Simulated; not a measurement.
# InP: field gradients as cell or settings change

More tests of how the quadrupolar parameters of InP respond to changes of cell, atoms or settings. The cell is an entry of the Crystallography Open Database (COD). Its positions were relaxed in an earlier run. Planned: z stretched by -3 %, ions relaxed; z stretched by -2 %, ions relaxed; z stretched by -1 %, ions relaxed; z stretched by +1 %, ions relaxed.

Computed with an electronic-structure code (DFT, PBE, plane-wave PAW, default files, scalar-relativistic, frozen cores, unless a step's input says otherwise).

### 1 The structure to begin with

The structure is cubic, space group F-43m (No. 216). The conventional cell has a = 5.869 Å, b = 5.869 Å, c = 5.869 Å, α = 90.00°, β = 90.00°, γ = 90.00°. In (site symmetry -43m) is surrounded by 4 P at 2.54 Å. P (site symmetry -43m) has 4 In at 2.54 Å as nearest neighbours.

As a file:

```cif
data_structure
_symmetry_space_group_name_H-M 'P 1'
_symmetry_Int_Tables_number 1
_cell_length_a 4.1498
_cell_length_b 4.1498
_cell_length_c 4.1498
_cell_angle_alpha 60.000
_cell_angle_beta 60.000
_cell_angle_gamma 60.000
_cell_volume 50.53
loop_
_atom_site_label
_atom_site_type_symbol
_atom_site_fract_x
_atom_site_fract_y
_atom_site_fract_z
_atom_site_occupancy
In1 In 0.00000 0.00000 0.00000 1
P1 P 0.25000 0.25000 0.25000 1
```

The earlier run gave: gap on the mesh 0.69 eV, largest force 0.000 eV/Å, pressure 3.1 GPa.

Site by site (atoms counted from 1):

```tsv
site	atoms	first shell	V_zz (10²¹ V/m²)	η	C_Q (MHz)
In	1	4 P at 2.54 Å	0.00	–	0 (¹¹⁵In)
P	2	4 In at 2.54 Å	0.00	–	–
```

Conventions: |V_zz| ≥ |V_yy| ≥ |V_xx|, η = (V_xx − V_yy)/V_zz, C_Q = eQV_zz/h. Q values from Pyykkö, Mol. Phys. 116, 1328 (2018). A dash under C_Q marks elements without a common quadrupolar isotope.

### 2 Z stretched by -3 %, ions relaxed

Contents of input.yaml:

```yaml
crystal:
  lattice:
    - [0.0, 2.93435, 2.8463195]
    - [2.93435, 0.0, 2.8463195]
    - [2.93435, 2.93435, 0.0]
  atoms:
    - { symbol: In, position: [0.0, 0.0, 0.0] }
    - { symbol: P, position: [0.25, 0.25, 0.25] }
kpoints:
  mp_grid: { grid: [13, 13, 13] }
scf:
  occupations: { method: fermi_dirac, width: 0.02 }
hamiltonian:
  xc: pbe
  pseudopotentials: { kind: paw, frozen_core: stored }
output:
  forces: true
  stress: true
  populations: true
  efg: { quadrupole_moments_barn: { In: 0.772 } }
  write_density: true
  write_potential: true
  elf: true
  volumetric_format: npy
relax:
  f_tol: 0.02
  max_steps: 60
```

Command:

```console
dft run input.yaml --threads 1 --pin off --max-ram 3072MiB --backend cpu --events-out ev --progress --plain --runs-dir out
```

Output:

```text
Warning: output.stress: scf.convergence.dr2_threshold = 1e-7 eV (the SCF's general default) is looser than the 2e-10 eV advised for a printed stress (1e-10 eV for each atom of the cell: 2). What an SCF threshold leaves in a stress goes as its square root, and in the free energy as the threshold itself, and one threshold admits the most on a small cell: of the crystals measured, under no hybrid functional and no lock of the moments, on runs that ended without the residual-converged pass, on stresses that held no estimate of that error, the worst erred by over 100 MPa in a component at 1e-7 eV an atom and by under 5 at 1e-10. Every solve of this run answers to scf.convergence.dr2_threshold, and the tensor of one is reported: a single SCF on the reported geometry and on this run's grids (its basis.xc_grid and basis.ecutrho_ratio typed), with scf.convergence.dr2_threshold at 2e-10 eV or tighter, prints it and tightens no other solve. Else set scf.convergence.dr2_threshold to 2e-10 eV or tighter. The threshold is an SCF's pass mark: one that does not reach it within its budget of iterations ends unconverged, or closes short of it on a stop that the run arms, and scf.convergence.dr2_threshold's page says what that costs each kind of run
Warning: RAYON_NUM_THREADS=1 ignored (pool sized by the plan → 1); use --threads N
In: output.efg is read without spin–orbit coupling, which moves field gradients at and beside such atoms by some per cent and up to a factor of two; PAW files take it under magnetization.noncollinear and magnetization.spin_orbit
Engine: dft, x86_64-unknown-linux-gnu
Pseudopotentials: kind: paw
Pseudopotential: In, paw, valence charge 13, recommended cutoff 420 eV (normal), In.paw
Pseudopotential: P, paw, valence charge 5, recommended cutoff 420 eV (normal), P.paw
Functional definition: PBE
  parameter kappa = 0.804
  parameter beta = 0.06672455060314922
  exchange = pbe_x(kappa = kappa, mu = beta*pi^2/3)
  correlation = pbe_c(beta = beta)
Crystal: 2 atoms, lattice volume = 49.016 Å³
Basis set: ecut = 420 eV, 941 PW (Γ), exchange–correlation on 60×60×60 points (8 copies of the dense FFT grid, shifted against one another)
Bands: 13, of which v1, the nominal top of the filled ones, is band 9 counted from 1 (8 counted from 0)
Symmetry: 8 space group operations
Space group: I-4m2 (ITA 119), of the structure as read, at distance tolerance 3.7e-5 Å
k-points: 196 of 2197 (time reversal used)
Non-local potential: In, projectors of the file, l = 0: 2, l = 1: 2, l = 2: 2, l = 3: 2
Non-local potential: P, projectors of the file, l = 0: 2, l = 1: 2, l = 2: 2
PAW form: soft (Blöchl's): semilocal exchange-correlation on the pseudo side does not see the compensation charge
PAW one-centre angular grid: In, 590 points (default); XC on 64 Gauss nodes
PAW one-centre angular grid: P, 110 points (default); XC on 64 Gauss nodes
Initial density: superposition of atomic densities (neutral atoms: chi_scale 0, normalization atom), corrected by the library's trained network
Initial wavefunctions: pseudopotential atomic-orbital guess
Functional: x = pbe(κ = 0.804, μ = 0.2195149727645171), c = pbe(β = 0.06672455060314922)
SCF iter   1: F=—  HF=-6353.946073 eV  |F-HF|=—  |Δ(HF+E_count)|=         —  Δρ=1.99e-3  dr2=4.02e-3  ethr=1.77e-3  ⟨swp⟩=6.8  Hψ=17727  notcnv=0
preconditioner: auto → none  [insulator: Δε(μ)=0.751 eV  Ē_g=14.853 eV  σ=0.020 eV  W_gap=1.00  n_scr=14 (ndim 8)  ℏωp=22.5 eV  f_vac=0.016  D(μ)=0.00/eV (n_scr^D=0)  ε∞_Penn≈3.3]
SCF iter   2: F=—  HF=-6353.943879 eV  |F-HF|=—  |Δ(HF+E_count)|=   2.19e-3  Δρ=1.24e-3  dr2=7.39e-4  ethr=2.23e-5  ⟨swp⟩=2.9  Hψ=7267  notcnv=0
SCF iter   3: F=—  HF=-6353.943660 eV  |F-HF|=—  |Δ(HF+E_count)|=   2.18e-4  Δρ=3.71e-4  dr2=6.59e-5  ethr=4.11e-6  ⟨swp⟩=2.1  Hψ=4426  notcnv=0
SCF iter   4: F=—  HF=-6353.943697 eV  |F-HF|=—  |Δ(HF+E_count)|=   3.64e-5  Δρ=1.24e-4  dr2=5.68e-6  ethr=3.66e-7  ⟨swp⟩=2.0  Hψ=4312  notcnv=0
SCF iter   5: F=—  HF=-6353.943698 eV  |F-HF|=—  |Δ(HF+E_count)|=   1.01e-6  Δρ=6.27e-5  dr2=1.83e-6  ethr=3.15e-8  ⟨swp⟩=2.0  Hψ=4315  notcnv=0
SCF iter   6: F=-6353.943697 eV  HF=-6353.943697 eV  |F-HF|=3.41e-8  |Δ(HF+E_count)|=   3.88e-7  Δρ=1.22e-5  dr2=6.55e-8  ethr=5.56e-10  ⟨swp⟩=10.4  Hψ=21536  notcnv=0
SCF 1 converged in 6 iterations: F = -6353.943697 eV  dr2 = 6.55e-8
relax step   1: F+E_penalty+E_count = -6353.94369738 eV  Δ(F+E_penalty+E_count) = +0.000e0 eV  max|allowed force component| = 1.388e-16 eV/Å  Δτ_max = 0.0000 Å  (6 SCF iters, accepted)
NSCF: frozen V_eff on 196 k-points
the band table was solved once a step of the walk had ended and its energy, with any forces and stress, was formed, with the checks that follow a solve (17949 applications of the Hamiltonian). They found nothing against the state; the energy, forces and stress were not computed again (output.eigenvalues in the input reference)
SCF converged after 6 iterations
Free energy (F): -6353.943697 eV
Harris-Foulkes:  -6353.943697 eV  (|F-HF|=3.41e-8)
Internal energy: -6353.943697 eV  (E = F + TS)
E sigma→0 (E₀):  -6353.943697 eV
Fermi energy:    7.811486 eV
--- Per-component energies (eV) ---
  E_band       = -47.110404
  E_kinetic    = 314.641761
  E_local      = -1381.912854  (includes V_loc(G=0)·N_el)
  E_nonlocal   = 401.610328
  E_hartree    = 545.710411
  E_xc         = -277.090398
  E_vxc        = -160.526876  (∫ρ·V_xc dr)
  E_paw        = -4725.236822  (= ΣΔE_a)
  E_vpaw       = -312.351272  (= ΣTr[D̂ρ^β])
  E_aug_tail   = 0.000030  (compensation charges beyond the density's cutoff)
  E_ewald      = -1231.666155
  E_smearing   = -0.000000  (= −TS)
  E_closure    = 0.000000  (closes the sum)
  Σ components = -6353.943697   (vs F -6353.943697, Δ=0.00e0)
--- Forces (eV/Å), atoms counted from 1 ---
  atom   1  In     0.00000000    -0.00000000     0.00000000
  atom   2  P     -0.00000000     0.00000000     0.00000000
  max |Σ_I F_I| component: 5.55e-17 eV/Å
--- Stress (GPa, compression-positive) ---
        5.053268      -0.000000       0.000000
        0.000000       5.053268       0.000000
        0.000000       0.000000       6.142561
  P = ⅓ Tr σ = 5.4164 GPa (54.164 kbar)
--- PAW observables at the nuclei: V_zz in 10²¹ V/m², potentials from the cell's mean, atoms counted from 1 ---
  atom   1  In V_zz =    +1.082079   η = 0.0000   by run symmetry: allowed   C_q = +20.1990 MHz
            electrostatic potential = -7936.919059 V   contact ρ = none
  atom   2  P  V_zz =    -0.368527   η = 0.0000   by run symmetry: allowed
            electrostatic potential = -1495.687355 V   contact ρ = none
--- Band table (eV; the first three rows and the last of 196) ---
  k-point 0: bands = ["-6.9088", "-6.9088", "-6.8965", "-6.7402", "-6.7383", "-4.3624", "7.2902", "7.2902", "7.4294", "8.1931", "11.4026", "11.4452", "11.4452"]
  k-point 1: bands = ["-6.9149", "-6.9055", "-6.8958", "-6.7404", "-6.7382", "-4.2911", "6.5331", "7.2070", "7.3108", "8.7680", "11.4355", "11.5609", "11.5638"]
  k-point 2: bands = ["-6.9364", "-6.8968", "-6.8886", "-6.7406", "-6.7372", "-4.0824", "5.3450", "6.9982", "7.1197", "9.2083", "11.7039", "11.8284", "11.9044"]
  k-point 195: bands = ["-7.1064", "-6.8035", "-6.7922", "-6.7915", "-6.6970", "-1.7850", "1.6149", "4.6355", "4.8510", "9.0911", "9.6344", "16.3620", "16.5866"]
--- Relaxed structure (1 steps of the walk, 1 accepted, 0 SCFs on fresh bases) ---
  F+E_penalty+E_count = -6353.94369738 eV   max|allowed force component| = 1.388e-16 eV/Å
  atoms:
    - { symbol: In, position: [0.0, 0.0, 0.0] }
    - { symbol: P, position: [0.25, 0.25, 0.25] }
--- Löwdin populations: 2 sites ---
  site symbol       q [e]
     0     In     12.6948
     1      P      5.2600
  spilling = 0.002514 (of n_electrons = 18.000000)
```

Run time: 49 s. Hardware: 1 thread of Intel Xeon at 2.50GHz (Skylake/Cascade Lake), shared host; peak memory 0.49 GiB.

No atom moved: the forces were under the tolerance from the start.

The run ends with gap on the mesh 0.76 eV, largest force 0.000 eV/Å, pressure 5.4 GPa.

Like atoms gathered into sites:

| site | atoms | first shell | V_zz (10²¹ V/m²) | η | C_Q (MHz) |
| --- | --- | --- | --- | --- | --- |
| In | 1 | 4 P at 2.52 Å | 1.08 | 0.00 | 20.2 (¹¹⁵In) |
| P | 2 | 4 In at 2.52 Å | -0.37 | 0.00 | – |

Direction of the V_zz axis (Cartesian unit vector):

```
site  atom     x     y     z
  In     1  0.00  0.00  1.00
   P     2  0.00  0.00  1.00
```

The maps below are laid out on this run's own conventional cell (a, b, c = 4.150, 4.150, 5.693 Å).

Density in a lattice plane of the grid's cell (edges 4.15 and 5.69 Å, at 0.000 of the third edge), which holds In and P.

Values in e/Å³, 12 rows by 8 columns:
```
 5.55  2.14  0.47  0.46  0.50  0.46  0.47  2.14
 0.59  0.42  0.50  0.78  0.53  0.78  0.50  0.42
 0.13  0.17  0.44  0.60  0.04  0.60  0.44  0.17
 0.04  0.08  0.28  0.62  0.53  0.62  0.28  0.08
 0.02  0.04  0.13  0.34  0.50  0.34  0.13  0.04
 0.01  0.02  0.05  0.11  0.16  0.11  0.05  0.02
 0.02  0.02  0.03  0.04  0.05  0.04  0.03  0.02
 0.04  0.04  0.03  0.02  0.02  0.02  0.03  0.04
 0.13  0.09  0.05  0.02  0.02  0.02  0.05  0.09
 0.59  0.34  0.11  0.04  0.02  0.04  0.11  0.34
 5.55  2.14  0.28  0.08  0.05  0.08  0.28  2.14
13.08  4.71  0.48  0.18  0.16  0.18  0.48  4.71
```
Columns run along the first of these edges and rows up along the second, over one cell in 8 and 12 even steps from the bottom left corner. Atoms in the plane (fractional): In at (0.00, 0.00), P at (0.50, 0.75).

ELF in the same plane.

Values, 12 rows by 8 columns:
```
0.06 0.19 0.35 0.82 0.80 0.82 0.35 0.19
0.25 0.23 0.75 0.85 0.28 0.85 0.75 0.23
0.19 0.40 0.80 0.45 0.02 0.45 0.80 0.40
0.08 0.28 0.67 0.64 0.28 0.64 0.67 0.28
0.02 0.10 0.45 0.73 0.80 0.73 0.45 0.10
0.01 0.02 0.14 0.43 0.56 0.43 0.14 0.02
0.02 0.02 0.03 0.09 0.15 0.09 0.03 0.02
0.08 0.06 0.03 0.02 0.02 0.02 0.03 0.06
0.19 0.17 0.09 0.02 0.01 0.02 0.09 0.17
0.25 0.23 0.20 0.07 0.02 0.07 0.20 0.23
0.06 0.21 0.23 0.19 0.15 0.19 0.23 0.21
0.00 0.08 0.23 0.46 0.56 0.46 0.23 0.08
```
Columns run along the first of these edges and rows up along the second, over one cell in 8 and 12 even steps from the bottom left corner. Atoms in the plane (fractional): In at (0.00, 0.00), P at (0.50, 0.75).

Both are smooth fields of the valence electrons: close to the nuclei they are not physical.

Outside the cores ELF peaks at 0.89 on the P–In line, 0.9 Å from P.

### 3 Z stretched by -2 %, ions relaxed

input.yaml: that of step 2 with these lines changed.

```diff
@@ -2,4 +2,4 @@
   lattice:
-    - [0.0, 2.93435, 2.8463195]
-    - [2.93435, 0.0, 2.8463195]
+    - [0.0, 2.93435, 2.875663]
+    - [2.93435, 0.0, 2.875663]
     - [2.93435, 2.93435, 0.0]
```

Command:

```console
dft run input.yaml --threads 1 --pin off --max-ram 3072MiB --backend cpu --events-out ev --progress --plain --runs-dir out
```

Output:

```text
Warning: output.stress: scf.convergence.dr2_threshold = 1e-7 eV (the SCF's general default) is looser than the 2e-10 eV advised for a printed stress (1e-10 eV for each atom of the cell: 2). What an SCF threshold leaves in a stress goes as its square root, and in the free energy as the threshold itself, and one threshold admits the most on a small cell: of the crystals measured, under no hybrid functional and no lock of the moments, on runs that ended without the residual-converged pass, on stresses that held no estimate of that error, the worst erred by over 100 MPa in a component at 1e-7 eV an atom and by under 5 at 1e-10. Every solve of this run answers to scf.convergence.dr2_threshold, and the tensor of one is reported: a single SCF on the reported geometry and on this run's grids (its basis.xc_grid and basis.ecutrho_ratio typed), with scf.convergence.dr2_threshold at 2e-10 eV or tighter, prints it and tightens no other solve. Else set scf.convergence.dr2_threshold to 2e-10 eV or tighter. The threshold is an SCF's pass mark: one that does not reach it within its budget of iterations ends unconverged, or closes short of it on a stop that the run arms, and scf.convergence.dr2_threshold's page says what that costs each kind of run
Warning: RAYON_NUM_THREADS=1 ignored (pool sized by the plan → 1); use --threads N
In: output.efg is read without spin–orbit coupling, which moves field gradients at and beside such atoms by some per cent and up to a factor of two; PAW files take it under magnetization.noncollinear and magnetization.spin_orbit
Engine: dft, x86_64-unknown-linux-gnu
Pseudopotentials: kind: paw
Pseudopotential: In, paw, valence charge 13, recommended cutoff 420 eV (normal), In.paw
Pseudopotential: P, paw, valence charge 5, recommended cutoff 420 eV (normal), P.paw
Functional definition: PBE
  parameter kappa = 0.804
  parameter beta = 0.06672455060314922
  exchange = pbe_x(kappa = kappa, mu = beta*pi^2/3)
  correlation = pbe_c(beta = beta)
Crystal: 2 atoms, lattice volume = 49.521 Å³
Basis set: ecut = 420 eV, 941 PW (Γ), exchange–correlation on 60×60×60 points (8 copies of the dense FFT grid, shifted against one another)
Bands: 13, of which v1, the nominal top of the filled ones, is band 9 counted from 1 (8 counted from 0)
Symmetry: 8 space group operations
Space group: I-4m2 (ITA 119), of the structure as read, at distance tolerance 3.7e-5 Å
k-points: 196 of 2197 (time reversal used)
Non-local potential: In, projectors of the file, l = 0: 2, l = 1: 2, l = 2: 2, l = 3: 2
Non-local potential: P, projectors of the file, l = 0: 2, l = 1: 2, l = 2: 2
PAW form: soft (Blöchl's): semilocal exchange-correlation on the pseudo side does not see the compensation charge
PAW one-centre angular grid: In, 590 points (default); XC on 64 Gauss nodes
PAW one-centre angular grid: P, 110 points (default); XC on 64 Gauss nodes
Initial density: superposition of atomic densities (neutral atoms: chi_scale 0, normalization atom), corrected by the library's trained network
Initial wavefunctions: pseudopotential atomic-orbital guess
Functional: x = pbe(κ = 0.804, μ = 0.2195149727645171), c = pbe(β = 0.06672455060314922)
SCF iter   1: F=—  HF=-6353.963756 eV  |F-HF|=—  |Δ(HF+E_count)|=         —  Δρ=2.00e-3  dr2=4.17e-3  ethr=1.77e-3  ⟨swp⟩=6.7  Hψ=17716  notcnv=0
preconditioner: auto → none  [insulator: Δε(μ)=0.728 eV  Ē_g=14.812 eV  σ=0.020 eV  W_gap=1.00  n_scr=14 (ndim 8)  ℏωp=22.4 eV  f_vac=0.018  D(μ)=0.00/eV (n_scr^D=0)  ε∞_Penn≈3.3]
SCF iter   2: F=—  HF=-6353.961583 eV  |F-HF|=—  |Δ(HF+E_count)|=   2.17e-3  Δρ=1.23e-3  dr2=7.40e-4  ethr=2.31e-5  ⟨swp⟩=3.0  Hψ=7289  notcnv=0
SCF iter   3: F=—  HF=-6353.961371 eV  |F-HF|=—  |Δ(HF+E_count)|=   2.13e-4  Δρ=3.68e-4  dr2=6.63e-5  ethr=4.11e-6  ⟨swp⟩=2.1  Hψ=4411  notcnv=0
SCF iter   4: F=—  HF=-6353.961409 eV  |F-HF|=—  |Δ(HF+E_count)|=   3.88e-5  Δρ=1.19e-4  dr2=5.35e-6  ethr=3.68e-7  ⟨swp⟩=2.0  Hψ=4312  notcnv=0
SCF iter   5: F=—  HF=-6353.961411 eV  |F-HF|=—  |Δ(HF+E_count)|=   1.77e-6  Δρ=6.71e-5  dr2=2.05e-6  ethr=2.97e-8  ⟨swp⟩=2.0  Hψ=4312  notcnv=0
SCF iter   6: F=-6353.961411 eV  HF=-6353.961411 eV  |F-HF|=3.51e-8  |Δ(HF+E_count)|=   5.05e-7  Δρ=1.20e-5  dr2=6.12e-8  ethr=5.56e-10  ⟨swp⟩=9.9  Hψ=20671  notcnv=0
SCF 1 converged in 6 iterations: F = -6353.961411 eV  dr2 = 6.12e-8
relax step   1: F+E_penalty+E_count = -6353.96141059 eV  Δ(F+E_penalty+E_count) = +0.000e0 eV  max|allowed force component| = 1.388e-16 eV/Å  Δτ_max = 0.0000 Å  (6 SCF iters, accepted)
NSCF: frozen V_eff on 196 k-points
the band table was solved once a step of the walk had ended and its energy, with any forces and stress, was formed, with the checks that follow a solve (17930 applications of the Hamiltonian). They found nothing against the state; the energy, forces and stress were not computed again (output.eigenvalues in the input reference)
SCF converged after 6 iterations
Free energy (F): -6353.961411 eV
Harris-Foulkes:  -6353.961411 eV  (|F-HF|=3.51e-8)
Internal energy: -6353.961411 eV  (E = F + TS)
E sigma→0 (E₀):  -6353.961411 eV
Fermi energy:    7.636536 eV
--- Per-component energies (eV) ---
  E_band       = -49.049559
  E_kinetic    = 314.303476
  E_local      = -1388.277556  (includes V_loc(G=0)·N_el)
  E_nonlocal   = 401.563380
  E_hartree    = 548.011896
  E_xc         = -276.940744
  E_vxc        = -160.326527  (∫ρ·V_xc dr)
  E_paw        = -4725.225820  (= ΣΔE_a)
  E_vpaw       = -312.343728  (= ΣTr[D̂ρ^β])
  E_aug_tail   = 0.000030  (compensation charges beyond the density's cutoff)
  E_ewald      = -1227.396073
  E_smearing   = -0.000000  (= −TS)
  E_closure    = -0.000000  (closes the sum)
  Σ components = -6353.961411   (vs F -6353.961411, Δ=0.00e0)
--- Forces (eV/Å), atoms counted from 1 ---
  atom   1  In     0.00000000     0.00000000     0.00000000
  atom   2  P     -0.00000000     0.00000000     0.00000000
  max |Σ_I F_I| component: 8.33e-17 eV/Å
--- Stress (GPa, compression-positive) ---
        4.342142       0.000000       0.000000
        0.000000       4.342142       0.000000
        0.000000       0.000000       5.093359
  P = ⅓ Tr σ = 4.5925 GPa (45.925 kbar)
--- PAW observables at the nuclei: V_zz in 10²¹ V/m², potentials from the cell's mean, atoms counted from 1 ---
  atom   1  In V_zz =    +0.710679   η = 0.0000   by run symmetry: allowed   C_q = +13.2662 MHz
            electrostatic potential = -7936.769433 V   contact ρ = none
  atom   2  P  V_zz =    -0.247361   η = 0.0000   by run symmetry: allowed
            electrostatic potential = -1495.521476 V   contact ρ = none
--- Band table (eV; the first three rows and the last of 196) ---
  k-point 0: bands = ["-7.0182", "-7.0182", "-7.0100", "-6.8557", "-6.8544", "-4.4248", "7.1722", "7.1722", "7.2655", "8.0061", "11.2761", "11.3052", "11.3052"]
  k-point 1: bands = ["-7.0244", "-7.0150", "-7.0087", "-6.8559", "-6.8543", "-4.3547", "6.3962", "7.0918", "7.1605", "8.5908", "11.3113", "11.4173", "11.4204"]
  k-point 2: bands = ["-7.0456", "-7.0066", "-7.0012", "-6.8559", "-6.8535", "-4.1495", "5.2162", "6.8896", "6.9704", "9.0377", "11.5889", "11.6901", "11.7315"]
  k-point 195: bands = ["-7.2096", "-6.9155", "-6.9066", "-6.9052", "-6.8160", "-1.9191", "1.4830", "4.5732", "4.7913", "9.0143", "9.5641", "16.1416", "16.4160"]
--- Relaxed structure (1 steps of the walk, 1 accepted, 0 SCFs on fresh bases) ---
  F+E_penalty+E_count = -6353.96141059 eV   max|allowed force component| = 1.388e-16 eV/Å
  atoms:
    - { symbol: In, position: [0.0, 0.0, 0.0] }
    - { symbol: P, position: [0.24999999999999997, 0.24999999999999997, 0.25] }
--- Löwdin populations: 2 sites ---
  site symbol       q [e]
     0     In     12.6953
     1      P      5.2600
  spilling = 0.002488 (of n_electrons = 18.000000)
```

It took 44 s on 1 thread of Intel Xeon at 2.50GHz (Skylake/Cascade Lake), shared host; peak memory 0.5 GiB.

No atom moved: the forces were under the tolerance from the start.

The run ends with gap on the mesh 0.74 eV, largest force 0.000 eV/Å, pressure 4.6 GPa.

Against step 2 (V_zz in 10²¹ V/m²):

```
site  atoms  V_zz, step 2  V_zz, step 3  η, step 2  η, step 3
  In      1          1.08          0.71       0.00       0.00
   P      2         -0.37         -0.25       0.00       0.00
```

The sizes of the gradients above 0.15 moved by 34 % at In (1.08 to 0.71). With rigid cores the core electrons don't respond to the crystal's field.

(Continued in part 2 of 2.)
